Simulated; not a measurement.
# HCl: two normal modes frozen in, part 3 of 4

A grid of calculations on HCl (Fm-3m, No. 225; 2 atoms in the cell), to see where the energy is lowest and how it rises around there.

DFT PBEsol, scalar-relativistic, plane waves, PAW. The steps go on from the part before.

## (4) The relaxation

File input.yaml:

```yaml
crystal:
  lattice:
    - [0.0, 2.2280526405, 2.2280526405]
    - [2.2280526405, 0.0, 2.2280526405]
    - [2.2280526405, 2.2280526405, 0.0]
  atoms:
    - { symbol: H, position: [0.0, 0.0, 0.0] }
    - { symbol: Cl, position: [0.5, 0.5, 0.5] }
basis:
  ecutwfc: 520.0
kpoints:
  mp_grid: { grid: [16, 16, 16] }
hamiltonian:
  xc: pbesol
scf:
  occupations: { method: gaussian, width: 0.1 }
output:
  forces: true
  stress: true
  eigenvalues: true
relax:
  adjacent_minimum: "off"
  f_tol: 0.005
  max_steps: 80
  cell: { stress_tol: 0.05 }
```

On the command line:

```
dft run input.yaml --threads 1 --pin off --max-ram 2048MiB --backend cpu --events-out ev --progress --plain --runs-dir out
```

Standard output, cut to the lines that bear on the results:

```text
Warning: RAYON_NUM_THREADS=1 ignored (pool sized by the plan → 1); use --threads N
[...]
Pseudopotentials: kind: paw
Pseudopotential: H, paw, valence charge 1, recommended cutoff 420 eV (normal), H.paw
Pseudopotential: Cl, paw, valence charge 7, recommended cutoff 420 eV (normal), Cl.paw
Functional definition: PBEsol
[...]
Crystal: 2 atoms, lattice volume = 22.121 Å³
[...]
  cell:  # Å, volume = 21.9284 Å³
    - [-7.1335208460538254e-34, 2.221563869090098, 2.221563869090098]
    - [2.221563869090098, -3.005970942453345e-34, 2.221563869090098]
    - [2.221563869090098, 2.221563869090098, -5.80842556054592e-34]
  atoms:
    - { symbol: H, position: [-4.898269825324613e-34, 6.627070940144845e-34, 5.474536863597871e-34] }
    - { symbol: Cl, position: [0.49999999999999994, 0.49999999999999994, 0.49999999999999994] }
```

Wall time 7 s (1 thread of Arm Neoverse V2, shared host); peak memory 0.32 GiB.

Step by step:

| step | E - E(step 1) (eV/cell) | largest force component (eV/Å) | pressure (GPa) | volume (Å³) |
| --- | --- | --- | --- | --- |
| 1 | 0.0000 | 0.0000 | -0.58 | 22.12 |
| 2 | -0.0002 | 0.0000 | 0.46 | 21.78 |
| 3 | -0.0004 | 0.0000 | -0.01 | 21.93 |
| 4 | -0.0004 | 0.0000 | -0.01 | 21.93 |

Step 1 is the start. Step 4 repeats the geometry before it on a plane-wave basis chosen anew for that cell, so its energy need not be comparable with the rows above.

Lengths and angles in the start's conventional setting:

|  | before | after | change |
| --- | --- | --- | --- |
| a (Å) | 4.456 | 4.443 | -0.3 % |
| b (Å) | 4.456 | 4.443 | -0.3 % |
| c (Å) | 4.456 | 4.443 | -0.3 % |
| volume (Å³/atom) | 11.06 | 10.96 | -0.9 % |
| shortest distance (Å) | 2.228 | 2.222 | -0.3 % |
| space group (0.01 Å) | Fm-3m | Fm-3m | same |

The run keeps the 48 symmetry operations of the start, so it could not have lowered the symmetry.

## (5) Reference run

File input.yaml:

```yaml
crystal:
  lattice:
    - [0.0, 2.2215638691, 2.2215638691]
    - [2.2215638691, 0.0, 2.2215638691]
    - [2.2215638691, 2.2215638691, 0.0]
  atoms:
    - { symbol: H, position: [0.0, 0.0, 0.0] }
    - { symbol: Cl, position: [0.5, 0.5, 0.5] }
basis:
  ecutwfc: 520.0
kpoints:
  mp_grid: { grid: [18, 18, 18] }
hamiltonian:
  xc: pbesol
scf:
  occupations: { method: fermi_dirac, width: 0.05 }
output:
  forces: true
  stress: true
  eigenvalues: true
```

On the command line:

```
dft run input.yaml --threads 1 --pin off --max-ram 2048MiB --backend cpu --events-out ev --progress --plain --runs-dir out
```

Standard output, cut to the lines that bear on the results:

```text
Warning: RAYON_NUM_THREADS=1 ignored (pool sized by the plan → 1); use --threads N
[...]
Pseudopotentials: kind: paw
Pseudopotential: H, paw, valence charge 1, recommended cutoff 420 eV (normal), H.paw
Pseudopotential: Cl, paw, valence charge 7, recommended cutoff 420 eV (normal), Cl.paw
Functional definition: PBEsol
[...]
Crystal: 2 atoms, lattice volume = 21.928 Å³
[...]
--- Forces (eV/Å), atoms counted from 1 ---
  atom   1  H     -0.00000000     0.00000000    -0.00000000
  atom   2  Cl     0.00000000    -0.00000000     0.00000000
[...]
--- Stress (GPa, compression-positive) ---
        0.098784       0.000000       0.000000
       -0.000000       0.098784      -0.000000
       -0.000000      -0.000000       0.098784
  P = ⅓ Tr σ = 0.0988 GPa (0.988 kbar)
--- Band table (eV; the first three rows and the last of 195) ---
  k-point 0: bands = ["-11.4220", "4.8760", "4.8760", "4.8760", "5.7979", "17.0849", "17.0849", "17.0849"]
[...]
```

Run time: 1.9 s. Hardware: 1 thread of Arm Neoverse V2, shared host; peak memory 0.31 GiB.

## (6) Harmonic modes of this cell

input.yaml: that of step 5 with these lines changed.

```diff
@@ -17,4 +17,8 @@
 output:
-  forces: true
-  stress: true
   eigenvalues: true
+phonons:
+  method: fd
+  supercell: [1, 1, 1]
+  amplitude: 0.02
+  eigenvectors: true
+  dielectric: false
```

On the command line:

```
dft run input.yaml --threads 1 --pin off --max-ram 2048MiB --backend cpu --events-out ev --progress --plain --runs-dir out
```

Standard output, cut to the lines that bear on the results:

```text
Warning: RAYON_NUM_THREADS=1 ignored (pool sized by the plan → 1); use --threads N
[...]
Pseudopotentials: kind: paw
Pseudopotential: H, paw, valence charge 1, recommended cutoff 420 eV (normal), H.paw
Pseudopotential: Cl, paw, valence charge 7, recommended cutoff 420 eV (normal), Cl.paw
Functional definition: PBEsol
[...]
Crystal: 2 atoms, lattice volume = 21.928 Å³
[...]
  ASR residual: 1.449e-5 → 0.000e0 eV/Å²; symmetrization residual: 6.749e-6 eV/Å²
  largest component of a force at the reference: 7.6e-30 eV/Å
  ASR residual per site (eV/Å²): 1.45e-5 2.55e-6
  Γ frequencies (cm⁻¹): -1218.94 -1218.94 -1218.94 0.00 0.00 0.00
  density of states and harmonic sums: on the 24×24×24 q-mesh, interpolated from the force constants of a 1×1×1 supercell (no non-analytic term)
  largest difference from the sums on the solved wave vectors: F 0.00e0 eV, S 0.00e0 and C_V 0.00e0 eV/K
[...]
```

It took 33 s on 1 thread of Arm Neoverse V2, shared host; peak memory 0.46 GiB.

The modes, lowest first (cm⁻¹, without the LO–TO term): 1: 1219i, 2: 1219i, 3: 1219i, 4: 0, 5: 0, 6: 0. Three modes near zero are the rigid translations.

## (7) How far to go along the mode: mode 1 frozen in at +0.160 Å (largest displacement)

File input.yaml:

```yaml
crystal:
  lattice:
    - [0.0, 2.2215638691, 2.2215638691]
    - [2.2215638691, 0.0, 2.2215638691]
    - [2.2215638691, 2.2215638691, 0.0]
  atoms:
    - { symbol: H, position: [-0.0360106685, 0.0360106685, 0.0360106685] }
    - { symbol: Cl, position: [0.5010239423, 0.4989760577, 0.4989760577] }
basis:
  ecutwfc: 520.0
kpoints:
  mp_grid: { grid: [18, 18, 18] }
hamiltonian:
  xc: pbesol
scf:
  occupations: { method: fermi_dirac, width: 0.05 }
output:
  forces: true
  stress: true
  eigenvalues: true
```

On the command line:

```
dft run input.yaml --threads 1 --pin off --max-ram 2048MiB --backend cpu --events-out ev --progress --plain --runs-dir out
```

Standard output, cut to the lines that bear on the results:

```text
Warning: RAYON_NUM_THREADS=1 ignored (pool sized by the plan → 1); use --threads N
[...]
Pseudopotentials: kind: paw
Pseudopotential: H, paw, valence charge 1, recommended cutoff 420 eV (normal), H.paw
Pseudopotential: Cl, paw, valence charge 7, recommended cutoff 420 eV (normal), Cl.paw
Functional definition: PBEsol
[...]
Crystal: 2 atoms, lattice volume = 21.928 Å³
[...]
--- Forces (eV/Å), atoms counted from 1 ---
  atom   1  H      0.89195358     0.00000000     0.00000000
  atom   2  Cl    -0.89194845     0.00000000     0.00000000
[...]
--- Stress (GPa, compression-positive) ---
       -2.349901       0.000000       0.000000
        0.000000       1.610828       0.000000
        0.000000       0.000000       1.610828
  P = ⅓ Tr σ = 0.2906 GPa (2.906 kbar)
--- Band table (eV; the first three rows and the last of 480) ---
  k-point 0: bands = ["-11.4347", "4.6726", "4.8907", "4.8907", "6.0273", "17.0293", "17.0293", "17.1100"]
[...]
```

It took 6.7 s on 1 thread of Arm Neoverse V2, shared host; peak memory 0.43 GiB.

## (8) The grid

The energy is mapped over two normal modes frozen in (zone-centre modes of the cell shown).

The axes are (1) amplitude of mode 1 (1219i cm⁻¹), largest displacement: 11 values from −0.60 Å; (2) amplitude of mode 2 (1219i cm⁻¹), largest displacement: 11 values from −0.60 Å.

Nothing else is relaxed (the cell and all other modes fixed). Energies count from the relaxed high-symmetry cell. Points are written as (first, second).

The patterns, per unit of each coordinate (Å):

| atom | x1 | y1 | z1 | x2 | y2 | z2 |
| --- | --- | --- | --- | --- | --- | --- |
| H1 | 1.000 | 0.000 | 0.000 | 0.000 | 1.000 | 0.000 |
| Cl2 | -0.028 | 0.000 | 0.000 | 0.000 | -0.028 | 0.000 |

Of the runs on the grid, 8 are shown in the steps below; the others differ only in the two coordinates.

## (9) Point (−0.36 Å, −0.36 Å)

input.yaml: that of step 7 with these lines changed.

```diff
@@ -6,4 +6,4 @@
   atoms:
-    - { symbol: H, position: [-0.0360106685, 0.0360106685, 0.0360106685] }
-    - { symbol: Cl, position: [0.5010239423, 0.4989760577, 0.4989760577] }
+    - { symbol: H, position: [0.0, 0.0, -0.1620480082] }
+    - { symbol: Cl, position: [0.5, 0.5, 0.5046077403] }
 basis:
```

On the command line:

```
dft run input.yaml --threads 1 --pin off --max-ram 2048MiB --backend cpu --events-out ev --progress --plain --runs-dir out
```

Standard output, cut to the lines that bear on the results:

```text
Warning: RAYON_NUM_THREADS=1 ignored (pool sized by the plan → 1); use --threads N
[...]
Pseudopotentials: kind: paw
Pseudopotential: H, paw, valence charge 1, recommended cutoff 420 eV (normal), H.paw
Pseudopotential: Cl, paw, valence charge 7, recommended cutoff 420 eV (normal), Cl.paw
Functional definition: PBEsol
[...]
Crystal: 2 atoms, lattice volume = 21.928 Å³
[...]
--- Forces (eV/Å), atoms counted from 1 ---
  atom   1  H     -1.25465511    -1.25465511     0.00000000
  atom   2  Cl     1.25466142     1.25466142     0.00000000
[...]
--- Stress (GPa, compression-positive) ---
       -2.630272       7.529765       0.000000
        7.529765      -2.630272       0.000000
       -0.000000       0.000000      10.469682
  P = ⅓ Tr σ = 1.7364 GPa (17.364 kbar)
--- Band table (eV; the first three rows and the last of 865) ---
  k-point 0: bands = ["-11.5657", "4.2093", "4.5449", "4.9770", "7.0725", "16.2565", "16.8881", "17.0486"]
[...]
```

It took 13 s on 1 thread of Arm Neoverse V2, shared host; peak memory 0.57 GiB.

On the map this point reads −0.60 eV.

## (10) Point (−0.12 Å, −0.12 Å)

input.yaml: that of step 9 with these lines changed.

```diff
@@ -6,4 +6,4 @@
   atoms:
-    - { symbol: H, position: [0.0, 0.0, -0.1620480082] }
-    - { symbol: Cl, position: [0.5, 0.5, 0.5046077403] }
+    - { symbol: H, position: [0.0, 0.0, -0.0540160027] }
+    - { symbol: Cl, position: [0.5, 0.5, 0.5015359134] }
 basis:
```

On the command line:

```
dft run input.yaml --threads 1 --pin off --max-ram 2048MiB --backend cpu --events-out ev --progress --plain --runs-dir out
```

Standard output, cut to the lines that bear on the results:

```text
[...]
SCF converged after 6 iterations
Free energy (F): -1075.362134 eV
[...]
E sigma→0 (E₀):  -1075.360171 eV
Entropy (-TS):   -0.003926 eV (-1.963 meV/atom)
Fermi energy:    4.805424 eV
[...]
--- Forces (eV/Å), atoms counted from 1 ---
  atom   1  H     -0.62938453    -0.62938453     0.00000000
  atom   2  Cl     0.62938237     0.62938237     0.00000000
[...]
--- Stress (GPa, compression-positive) ---
       -0.426555       0.917909      -0.000000
        0.917909      -0.426555       0.000000
        0.000000       0.000000       1.775523
  P = ⅓ Tr σ = 0.3075 GPa (3.075 kbar)
--- Band table (eV; the first three rows and the last of 865) ---
  k-point 0: bands = ["-11.4361", "4.7078", "4.8403", "4.8921", "6.0464", "17.0171", "17.0534", "17.0823"]
[...]
```

It took 12 s on 1 thread of Arm Neoverse V2, shared host; peak memory 0.57 GiB.

On the map this point reads −0.08 eV.

## (11) The run at (−0.24 Å, −0.12 Å)

input.yaml: that of step 10 with these lines changed.

```diff
@@ -6,4 +6,4 @@
   atoms:
-    - { symbol: H, position: [0.0, 0.0, -0.0540160027] }
-    - { symbol: Cl, position: [0.5, 0.5, 0.5015359134] }
+    - { symbol: H, position: [0.0270080014, -0.0270080014, -0.0810240041] }
+    - { symbol: Cl, position: [0.4992320433, 0.5007679567, 0.5023038701] }
 basis:
```

On the command line:

```
dft run input.yaml --threads 1 --pin off --max-ram 2048MiB --backend cpu --events-out ev --progress --plain --runs-dir out
```

Standard output, cut to the lines that bear on the results:

```text
[...]
SCF converged after 6 iterations
Free energy (F): -1075.480733 eV
[...]
E sigma→0 (E₀):  -1075.479372 eV
Entropy (-TS):   -0.002722 eV (-1.361 meV/atom)
Fermi energy:    4.850960 eV
[...]
--- Forces (eV/Å), atoms counted from 1 ---
  atom   1  H     -1.30267903    -0.53625597     0.00000000
  atom   2  Cl     1.30265856     0.53624255     0.00000000
[...]
--- Stress (GPa, compression-positive) ---
       -4.107662       1.813623       0.000000
        1.813623       2.145258       0.000000
        0.000000       0.000000       4.159514
  P = ⅓ Tr σ = 0.7324 GPa (7.324 kbar)
--- Band table (eV; the first three rows and the last of 1550) ---
  k-point 0: bands = ["-11.4543", "4.4784", "4.8525", "4.9213", "6.3335", "16.9141", "16.9755", "17.1194"]
[...]
```

Wall time 22 s (1 thread of Arm Neoverse V2, shared host); peak memory 0.81 GiB.

On the map this point reads −0.20 eV.

## (12) The run at (−0.36 Å, −0.24 Å)

input.yaml: that of step 11 with these lines changed.

```diff
@@ -6,4 +6,4 @@
   atoms:
-    - { symbol: H, position: [0.0270080014, -0.0270080014, -0.0810240041] }
-    - { symbol: Cl, position: [0.4992320433, 0.5007679567, 0.5023038701] }
+    - { symbol: H, position: [0.0270080014, -0.0270080014, -0.1350400068] }
+    - { symbol: Cl, position: [0.4992320433, 0.5007679567, 0.5038397836] }
 basis:
```

On the command line:

```
dft run input.yaml --threads 1 --pin off --max-ram 2048MiB --backend cpu --events-out ev --progress --plain --runs-dir out
```

Standard output, cut to the lines that bear on the results:

```text
[...]
SCF converged after 6 iterations
Free energy (F): -1075.755128 eV
[...]
E sigma→0 (E₀):  -1075.754996 eV
Entropy (-TS):   -0.000265 eV (-0.133 meV/atom)
Fermi energy:    5.030714 eV
[...]
--- Forces (eV/Å), atoms counted from 1 ---
  atom   1  H     -1.69081640    -0.79971971     0.00000000
  atom   2  Cl     1.69081254     0.79971889     0.00000000
[...]
--- Stress (GPa, compression-positive) ---
       -6.405379       5.194551       0.000000
        5.194551       2.215881       0.000000
        0.000000       0.000000       8.619199
  P = ⅓ Tr σ = 1.4766 GPa (14.766 kbar)
--- Band table (eV; the first three rows and the last of 1550) ---
  k-point 0: bands = ["-11.5209", "4.1859", "4.7343", "4.9664", "6.8696", "16.5476", "16.8762", "17.1152"]
[...]
```

It took 22 s on 1 thread of Arm Neoverse V2, shared host; peak memory 0.81 GiB.

Energy on the map's scale: −0.47 eV.

## (13) Point (−0.36 Å, 0.00 Å)

input.yaml: that of step 12 with these lines changed.

```diff
@@ -6,4 +6,4 @@
   atoms:
-    - { symbol: H, position: [0.0270080014, -0.0270080014, -0.1350400068] }
-    - { symbol: Cl, position: [0.4992320433, 0.5007679567, 0.5038397836] }
+    - { symbol: H, position: [0.0810240041, -0.0810240041, -0.0810240041] }
+    - { symbol: Cl, position: [0.4976961299, 0.5023038701, 0.5023038701] }
 basis:
```

On the command line:

```
dft run input.yaml --threads 1 --pin off --max-ram 2048MiB --backend cpu --events-out ev --progress --plain --runs-dir out
```

Standard output, cut to the lines that bear on the results:

```text
Warning: RAYON_NUM_THREADS=1 ignored (pool sized by the plan → 1); use --threads N
[...]
Pseudopotentials: kind: paw
Pseudopotential: H, paw, valence charge 1, recommended cutoff 420 eV (normal), H.paw
Pseudopotential: Cl, paw, valence charge 7, recommended cutoff 420 eV (normal), Cl.paw
Functional definition: PBEsol
[...]
Crystal: 2 atoms, lattice volume = 21.928 Å³
[...]
--- Forces (eV/Å), atoms counted from 1 ---
  atom   1  H     -2.05043827    -0.00000000     0.00000000
  atom   2  Cl     2.05042188    -0.00000000     0.00000000
[...]
--- Stress (GPa, compression-positive) ---
       -9.856176       0.000000       0.000000
        0.000000       6.823262       0.000000
        0.000000       0.000000       6.823262
  P = ⅓ Tr σ = 1.2634 GPa (12.634 kbar)
--- Band table (eV; the first three rows and the last of 480) ---
  k-point 0: bands = ["-11.4925", "4.0911", "4.9479", "4.9479", "6.7157", "16.8246", "16.8246", "17.2089"]
[...]
```

Run time: 6.7 s. Hardware: 1 thread of Arm Neoverse V2, shared host; peak memory 0.43 GiB.

On the map this point reads −0.38 eV.

## (14) The run at (−0.12 Å, 0.00 Å)

input.yaml: that of step 13 with these lines changed.

```diff
@@ -6,4 +6,4 @@
   atoms:
-    - { symbol: H, position: [0.0810240041, -0.0810240041, -0.0810240041] }
-    - { symbol: Cl, position: [0.4976961299, 0.5023038701, 0.5023038701] }
+    - { symbol: H, position: [0.0270080014, -0.0270080014, -0.0270080014] }
+    - { symbol: Cl, position: [0.4992320433, 0.5007679567, 0.5007679567] }
 basis:
```

On the command line:

```
dft run input.yaml --threads 1 --pin off --max-ram 2048MiB --backend cpu --events-out ev --progress --plain --runs-dir out
```

Standard output, cut to the lines that bear on the results:

```text
Warning: RAYON_NUM_THREADS=1 ignored (pool sized by the plan → 1); use --threads N
[...]
Pseudopotentials: kind: paw
Pseudopotential: H, paw, valence charge 1, recommended cutoff 420 eV (normal), H.paw
Pseudopotential: Cl, paw, valence charge 7, recommended cutoff 420 eV (normal), Cl.paw
Functional definition: PBEsol
[...]
Crystal: 2 atoms, lattice volume = 21.928 Å³
[...]
--- Forces (eV/Å), atoms counted from 1 ---
  atom   1  H     -0.66666325    -0.00000000     0.00000000
  atom   2  Cl     0.66666051    -0.00000000     0.00000000
[...]
--- Stress (GPa, compression-positive) ---
       -1.305939       0.000000       0.000000
        0.000000       0.972840       0.000000
        0.000000       0.000000       0.972840
  P = ⅓ Tr σ = 0.2132 GPa (2.132 kbar)
--- Band table (eV; the first three rows and the last of 480) ---
  k-point 0: bands = ["-11.4287", "4.7548", "4.8847", "4.8847", "5.9339", "17.0536", "17.0536", "17.0993"]
[...]
```

Run time: 6.7 s. Hardware: 1 thread of Arm Neoverse V2, shared host; peak memory 0.43 GiB.

On the map this point reads −0.041 eV.

## (15) Point (−0.24 Å, 0.00 Å)

input.yaml: that of step 14 with these lines changed.

```diff
@@ -6,4 +6,4 @@
   atoms:
-    - { symbol: H, position: [0.0270080014, -0.0270080014, -0.0270080014] }
-    - { symbol: Cl, position: [0.4992320433, 0.5007679567, 0.5007679567] }
+    - { symbol: H, position: [0.0540160027, -0.0540160027, -0.0540160027] }
+    - { symbol: Cl, position: [0.4984640866, 0.5015359134, 0.5015359134] }
 basis:
```

On the command line:

```
dft run input.yaml --threads 1 --pin off --max-ram 2048MiB --backend cpu --events-out ev --progress --plain --runs-dir out
```

Standard output, cut to the lines that bear on the results:

```text
[...]
SCF converged after 6 iterations
Free energy (F): -1075.447998 eV
[...]
E sigma→0 (E₀):  -1075.446417 eV
Entropy (-TS):   -0.003162 eV (-1.581 meV/atom)
Fermi energy:    4.839187 eV
[...]
--- Forces (eV/Å), atoms counted from 1 ---
  atom   1  H     -1.36325918    -0.00000000     0.00000000
  atom   2  Cl     1.36324188    -0.00000000     0.00000000
[...]
--- Stress (GPa, compression-positive) ---
       -5.068235       0.000000       0.000000
        0.000000       3.435250       0.000000
        0.000000       0.000000       3.435250
  P = ⅓ Tr σ = 0.6008 GPa (6.008 kbar)
--- Band table (eV; the first three rows and the last of 480) ---
  k-point 0: bands = ["-11.4495", "4.4715", "4.9118", "4.9118", "6.2608", "16.9636", "16.9636", "17.1430"]
[...]
```

Wall time 7 s (1 thread of Arm Neoverse V2, shared host); peak memory 0.43 GiB.

That is −0.17 eV from the zero.

## (16) Point (−0.24 Å, −0.24 Å)

input.yaml: that of step 15 with these lines changed.

```diff
@@ -6,4 +6,4 @@
   atoms:
-    - { symbol: H, position: [0.0540160027, -0.0540160027, -0.0540160027] }
-    - { symbol: Cl, position: [0.4984640866, 0.5015359134, 0.5015359134] }
+    - { symbol: H, position: [0.0, 0.0, -0.1080320054] }
+    - { symbol: Cl, position: [0.5, 0.5, 0.5030718268] }
 basis:
```

On the command line:

```
dft run input.yaml --threads 1 --pin off --max-ram 2048MiB --backend cpu --events-out ev --progress --plain --runs-dir out
```

Standard output, cut to the lines that bear on the results:

```text
Warning: RAYON_NUM_THREADS=1 ignored (pool sized by the plan → 1); use --threads N
[...]
Pseudopotentials: kind: paw
Pseudopotential: H, paw, valence charge 1, recommended cutoff 420 eV (normal), H.paw
Pseudopotential: Cl, paw, valence charge 7, recommended cutoff 420 eV (normal), Cl.paw
Functional definition: PBEsol
[...]
Crystal: 2 atoms, lattice volume = 21.928 Å³
[...]
--- Forces (eV/Å), atoms counted from 1 ---
  atom   1  H     -1.10871421    -1.10871421     0.00000000
  atom   2  Cl     1.10871274     1.10871274     0.00000000
[...]
--- Stress (GPa, compression-positive) ---
       -1.491061       3.587046      -0.000000
        3.587046      -1.491061       0.000000
       -0.000000       0.000000       6.057729
  P = ⅓ Tr σ = 1.0252 GPa (10.252 kbar)
--- Band table (eV; the first three rows and the last of 865) ---
  k-point 0: bands = ["-11.4754", "4.4373", "4.7374", "4.9430", "6.5409", "16.7697", "16.9797", "17.0770"]
[...]
```

It took 12 s on 1 thread of Arm Neoverse V2, shared host; peak memory 0.57 GiB.

That is −0.30 eV from the zero.

(Part 3 of 4 ends here.)
